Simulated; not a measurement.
# SnPd3: stress in a strained cell

SnPd3 is deformed so: zz strain of -2 %. What stress and forces result, by LAPW, PAW and all-electron datasets made for the crystal?

Method: DFT PBEsol, scalar-relativistic.

### 1 The system as given

The structure is cubic, space group Pm-3m (No. 221). Conventional cell: a = 3.967 Å, b = 3.967 Å, c = 3.967 Å, α = 90.00°, β = 90.00°, γ = 90.00°. Around Sn (site symmetry m-3m) lie 12 Pd at 2.81 Å. Pd (site symmetry 4/mmm) has 4 Sn at 2.81 Å and 8 Pd at 2.81 Å in its first shell of neighbours.

As a file:

```cif
data_structure
_symmetry_space_group_name_H-M 'P 1'
_symmetry_Int_Tables_number 1
_cell_length_a 3.9670
_cell_length_b 3.9670
_cell_length_c 3.9670
_cell_angle_alpha 90.000
_cell_angle_beta 90.000
_cell_angle_gamma 90.000
_cell_volume 62.43
loop_
_atom_site_label
_atom_site_type_symbol
_atom_site_fract_x
_atom_site_fract_y
_atom_site_fract_z
_atom_site_occupancy
Sn1 Sn 0.00000 0.00000 0.00000 1
Pd1 Pd 0.50000 0.50000 0.00000 1
Pd2 Pd 0.00000 0.50000 0.50000 1
Pd3 Pd 0.50000 0.00000 0.50000 1
```

Atoms are numbered in the order of the input: Sn1, Pd2, Pd3, Pd4.

### 2 After the deformation

Space group Pm-3m before, P4/mmm after.

### 3 LAPW, all electrons

input.yaml reads:

```yaml
crystal:
  lattice:
    - [3.967, 0.0, 0.0]
    - [0.0, 3.967, 0.0]
    - [0.0, 0.0, 3.88766]
  atoms:
    - { symbol: Sn, position: [0.0, 0.0, 0.0] }
    - { symbol: Pd, position: [0.5, 0.5, 0.0] }
    - { symbol: Pd, position: [0.0, 0.5, 0.5] }
    - { symbol: Pd, position: [0.5, 0.0, 0.5] }
kpoints:
  mp_grid: { grid: [8, 8, 8] }
  band_path:
    path:
      - [0.0, 0.0, 0.0]
      - [0.0, 0.5, 0.0]
      - [0.5, 0.5, 0.0]
      - [0.0, 0.0, 0.0]
      - [0.0, 0.0, 0.5]
      - [0.0, 0.5, 0.5]
      - [0.5, 0.5, 0.5]
      - [0.0, 0.0, 0.5]
      - [0.0, 0.5, 0.0]
    npoints: 5
scf:
  occupations: { method: fermi_dirac, width: 0.05 }
hamiltonian:
  xc: pbesol
  pseudopotentials: { kind: all_electron, lapw: { basis_error: 0.001 } }
output:
  forces: true
  stress: true
  eigenvalues: true
```

Launch:

```
> dft run input.yaml --threads 1 --pin off --max-ram 4096MiB --backend cpu --events-out ev --progress --plain --runs-dir out
```

Log, shortened:

```text
LAPW: plane waves up to 8.287 Å⁻¹, error target 1.0e-3 eV per atom; small_component_spin mean_spin; Pd in spheres of 1.388 Å, 28 of its electrons in bands, Dirac shells []; Sn in spheres of 1.390 Å, 22 of its electrons in bands, Dirac shells []
[...]
Pseudopotentials: kind: all_electron
Pseudopotential: Sn, LAPW, valence charge 22, Koelling and Harmon's equation, gaussian nucleus
Pseudopotential: Pd, LAPW, valence charge 28, Koelling and Harmon's equation, gaussian nucleus
Functional definition: PBEsol
[...]
Crystal: 4 atoms, lattice volume = 61.180 Å³
Basis set: ecut = 261.62192661077046 eV, 611 PW (Γ), exchange–correlation at level 2
Bands: 64, of which v1, the nominal top of the filled ones, is band 53 counted from 1 (52 counted from 0)
Symmetry: 16 space group operations
Space group: P4/mmm (ITA 123), of the structure as read, at distance tolerance 3.9e-5 Å
k-points: 75 of 512
[...]
SCF iter   1: F=—  HF=-579742.757580 eV  |F-HF|=—  |Δ(HF+E_count)|=         —  Δρ=5.73e-2  dr2=2.49e0  ethr=2.35e-3  ⟨swp⟩=2.0  Hψ=30607  notcnv=0
[...]
the basis was enlarged: its passes take 412.2 KiB over the memory plan, 1 of 1 planned eigensolver slots
[...]
SCF iter  12: F=-579738.649544 eV  HF=-579738.649544 eV  |F-HF|=5.20e-8  |Δ(HF+E_count)|=   2.21e-8  Δρ=4.33e-6  dr2=2.53e-8  ethr=1.32e-10  ⟨swp⟩=2.0  Hψ=13689  notcnv=0
[...]
NSCF: frozen V_eff on 41 k-points
SCF converged after 12 iterations
Free energy (F): -579738.649544 eV
[...]
E sigma→0 (E₀):  -579738.645688 eV
Entropy (-TS):   -0.007712 eV (-1.928 meV/atom)
Fermi energy:    22.194925 eV
[...]
--- Forces (eV/Å), atoms counted from 1 ---
  atom   1  Sn    -0.00000000    -0.00000000     0.00000000
  atom   2  Pd     0.00000000     0.00000000     0.00000000
  atom   3  Pd    -0.00000000     0.00000000     0.00000000
  atom   4  Pd    -0.00000000     0.00000000     0.00000000
[...]
--- Stress (GPa, compression-positive) ---
        4.194088       0.000000       0.000000
        0.000000       4.194088       0.000000
        0.000000       0.000000       6.289501
  P = ⅓ Tr σ = 4.8926 GPa (48.926 kbar)
--- Band table (eV; the first three rows and the last of 75) ---
[...]
```

It took 48 s on 1 thread of AMD EPYC 9R45 (Zen 5), shared host; peak memory 0.93 GiB.

Result: pressure 4.89 GPa; no gap.

### 4 PAW with frozen cores

input.yaml reads:

```yaml
crystal:
  lattice:
    - [3.967, 0.0, 0.0]
    - [0.0, 3.967, 0.0]
    - [0.0, 0.0, 3.88766]
  atoms:
    - { symbol: Sn, position: [0.0, 0.0, 0.0] }
    - { symbol: Pd, position: [0.5, 0.5, 0.0] }
    - { symbol: Pd, position: [0.0, 0.5, 0.5] }
    - { symbol: Pd, position: [0.5, 0.0, 0.5] }
kpoints:
  mp_grid: { grid: [8, 8, 8] }
scf:
  occupations: { method: fermi_dirac, width: 0.05 }
hamiltonian:
  xc: pbesol
  pseudopotentials: { kind: paw }
output:
  forces: true
  stress: true
  eigenvalues: true
  efg: { contact_densities: true }
```

Launch:

```
> dft run input.yaml --threads 1 --pin off --max-ram 4096MiB --backend cpu --events-out ev --progress --plain --runs-dir out
```

Log, shortened:

```text
Pd, Sn: output.efg is read without spin–orbit coupling, which moves field gradients at and beside such atoms by some per cent and up to a factor of two; PAW files take it under magnetization.noncollinear and magnetization.spin_orbit
[...]
Pseudopotentials: kind: paw
Pseudopotential: Sn, paw, valence charge 14, recommended cutoff 420 eV (normal)
Pseudopotential: Pd, paw, valence charge 18, recommended cutoff 420 eV (normal)
Functional definition: PBEsol
[...]
Crystal: 4 atoms, lattice volume = 61.180 Å³
Basis set: ecut = 420 eV, 1205 PW (Γ), exchange–correlation on 54×54×54 points (8 copies of the dense FFT grid, shifted against one another)
Bands: 41, of which v1, the nominal top of the filled ones, is band 34 counted from 1 (33 counted from 0)
Symmetry: 16 space group operations
Space group: P4/mmm (ITA 123), of the structure as read, at distance tolerance 3.9e-5 Å
k-points: 75 of 512
[...]
--- Stress (GPa, compression-positive) ---
        4.240208       0.000000       0.000000
        0.000000       4.240208       0.000000
        0.000000       0.000000       6.334443
  P = ⅓ Tr σ = 4.9383 GPa (49.383 kbar)
--- PAW observables at the nuclei: V_zz in 10²¹ V/m², potentials from the cell's mean, atoms counted from 1 ---
  atom   1  Sn V_zz =    -0.315973   η = 0.0000   by run symmetry: allowed
            electrostatic potential = -8183.071189 V   contact ρ = 1234556.253454 e/Å³
  atom   2  Pd V_zz =    -8.611939   η = 0.0000   by run symmetry: allowed
            electrostatic potential = -7256.278703 V   contact ρ = 864340.986475 e/Å³
  atom   3  Pd V_zz =    -8.540880   η = 0.0726   by run symmetry: allowed
            electrostatic potential = -7256.226902 V   contact ρ = 864341.510283 e/Å³
  atom   4  Pd V_zz =    -8.540880   η = 0.0726   by run symmetry: allowed
            electrostatic potential = -7256.226902 V   contact ρ = 864341.510283 e/Å³
--- Band table (eV; the first three rows and the last of 75) ---
[...]
```

It took 4.2 s on 1 thread of AMD EPYC 9R45 (Zen 5), shared host; peak memory 0.53 GiB.

In short: pressure 4.94 GPa; no gap; Vzz Sn1 -0.32 (η = 0.00), Pd2 -8.61 (η = 0.00), Pd3 -8.54 (η = 0.07) (10²¹ V/m²).

### 5 Datasets made for this crystal

input.yaml: that of step 4 with these lines changed.

```diff
@@ -16,3 +16,3 @@
   xc: pbesol
-  pseudopotentials: { kind: paw }
+  pseudopotentials: { kind: all_electron, datasets: crystal }
 output:
```

Launch:

```
> dft run input.yaml --threads 1 --pin off --max-ram 4096MiB --backend cpu --events-out ev --progress --plain --runs-dir out
```

Log, shortened:

```text
[...]
Pd, Sn: output.efg is read without spin–orbit coupling, which moves field gradients at and beside such atoms by some per cent and up to a factor of two; PAW files take it under magnetization.noncollinear and magnetization.spin_orbit
[...]
Pseudopotentials: kind: all_electron
Pseudopotential: Sn, paw, valence charge 22, recommended cutoff 260 eV (normal), Koelling and Harmon's equation, gaussian nucleus
Pseudopotential: Pd, paw, valence charge 18, recommended cutoff 260 eV (normal), Koelling and Harmon's equation, gaussian nucleus
Functional definition: PBEsol
[...]
Crystal: 4 atoms, lattice volume = 61.180 Å³
Basis set: ecut = 260 eV, 603 PW (Γ), exchange–correlation on 48×48×48 points (8 copies of the dense FFT grid, shifted against one another)
Bands: 46, of which v1, the nominal top of the filled ones, is band 38 counted from 1 (37 counted from 0)
[...]
--- Stress (GPa, compression-positive) ---
        4.194929       0.000000       0.000000
        0.000000       4.194929       0.000000
        0.000000       0.000000       6.290412
  P = ⅓ Tr σ = 4.8934 GPa (48.934 kbar)
--- PAW observables at the nuclei: V_zz in 10²¹ V/m², potentials from the cell's mean, atoms counted from 1 ---
  atom   1  Sn V_zz =    -0.311508   η = 0.0000   by run symmetry: allowed
            electrostatic potential = -8181.062162 V   contact ρ = 1234455.905194 e/Å³
  atom   2  Pd V_zz =    -8.620259   η = 0.0000   by run symmetry: allowed
            electrostatic potential = -7254.434491 V   contact ρ = 864342.747247 e/Å³
  atom   3  Pd V_zz =    -8.553941   η = 0.0727   by run symmetry: allowed
            electrostatic potential = -7254.383088 V   contact ρ = 864343.283603 e/Å³
  atom   4  Pd V_zz =    -8.553941   η = 0.0727   by run symmetry: allowed
            electrostatic potential = -7254.383088 V   contact ρ = 864343.283601 e/Å³
--- Band table (eV; the first three rows and the last of 75) ---
[...]
```

Run time: 27 s. Hardware: 1 thread of AMD EPYC 9R45 (Zen 5), shared host; peak memory 1.1 GiB.

Result: pressure 4.89 GPa; no gap; Vzz Sn1 -0.31 (η = 0.00), Pd2 -8.62 (η = 0.00), Pd3 -8.55 (η = 0.07) (10²¹ V/m²).

### 6 Side by side

Stress (GPa, compression positive):

```csv
method,xx,yy,zz,yz,xz,xy
LAPW,4.19,4.19,6.29,0.00,0.00,0.00
PAW,4.24,4.24,6.33,0.00,0.00,0.00
crystal datasets,4.19,4.19,6.29,0.00,0.00,0.00
```

| method | pressure (GPa) | Vzz Sn1 (10²¹ V/m²) | Vzz Pd2 (10²¹ V/m²) | Vzz Pd3 (10²¹ V/m²) | SCF cycles, by the record's count |
| --- | --- | --- | --- | --- | --- |
| LAPW | 4.89 | – | – | – | 12 |
| PAW | 4.94 | -0.32 | -8.61 | -8.54 | 6 |
| crystal datasets | 4.89 | -0.31 | -8.62 | -8.55 | 17 |

### 7 Outcome

```
                                 quantity                                           value
                                 pressure  LAPW 4.89, PAW 4.94, crystal datasets 4.89 GPa
largest shear or deviatoric stress (LAPW)                                        1.40 GPa
```

In words: The largest part of the stress beyond the pressure is 1.40 GPa in size, in the zz component; the atoms are carried along and not relaxed. No run of the undeformed cell stands beside it, so pressure and stress hold what the given cell had before the change, as far as its symmetry allows. PAW: stress within 0.05 GPa of LAPW. Crystal datasets: stress within 0.01 GPa of LAPW.
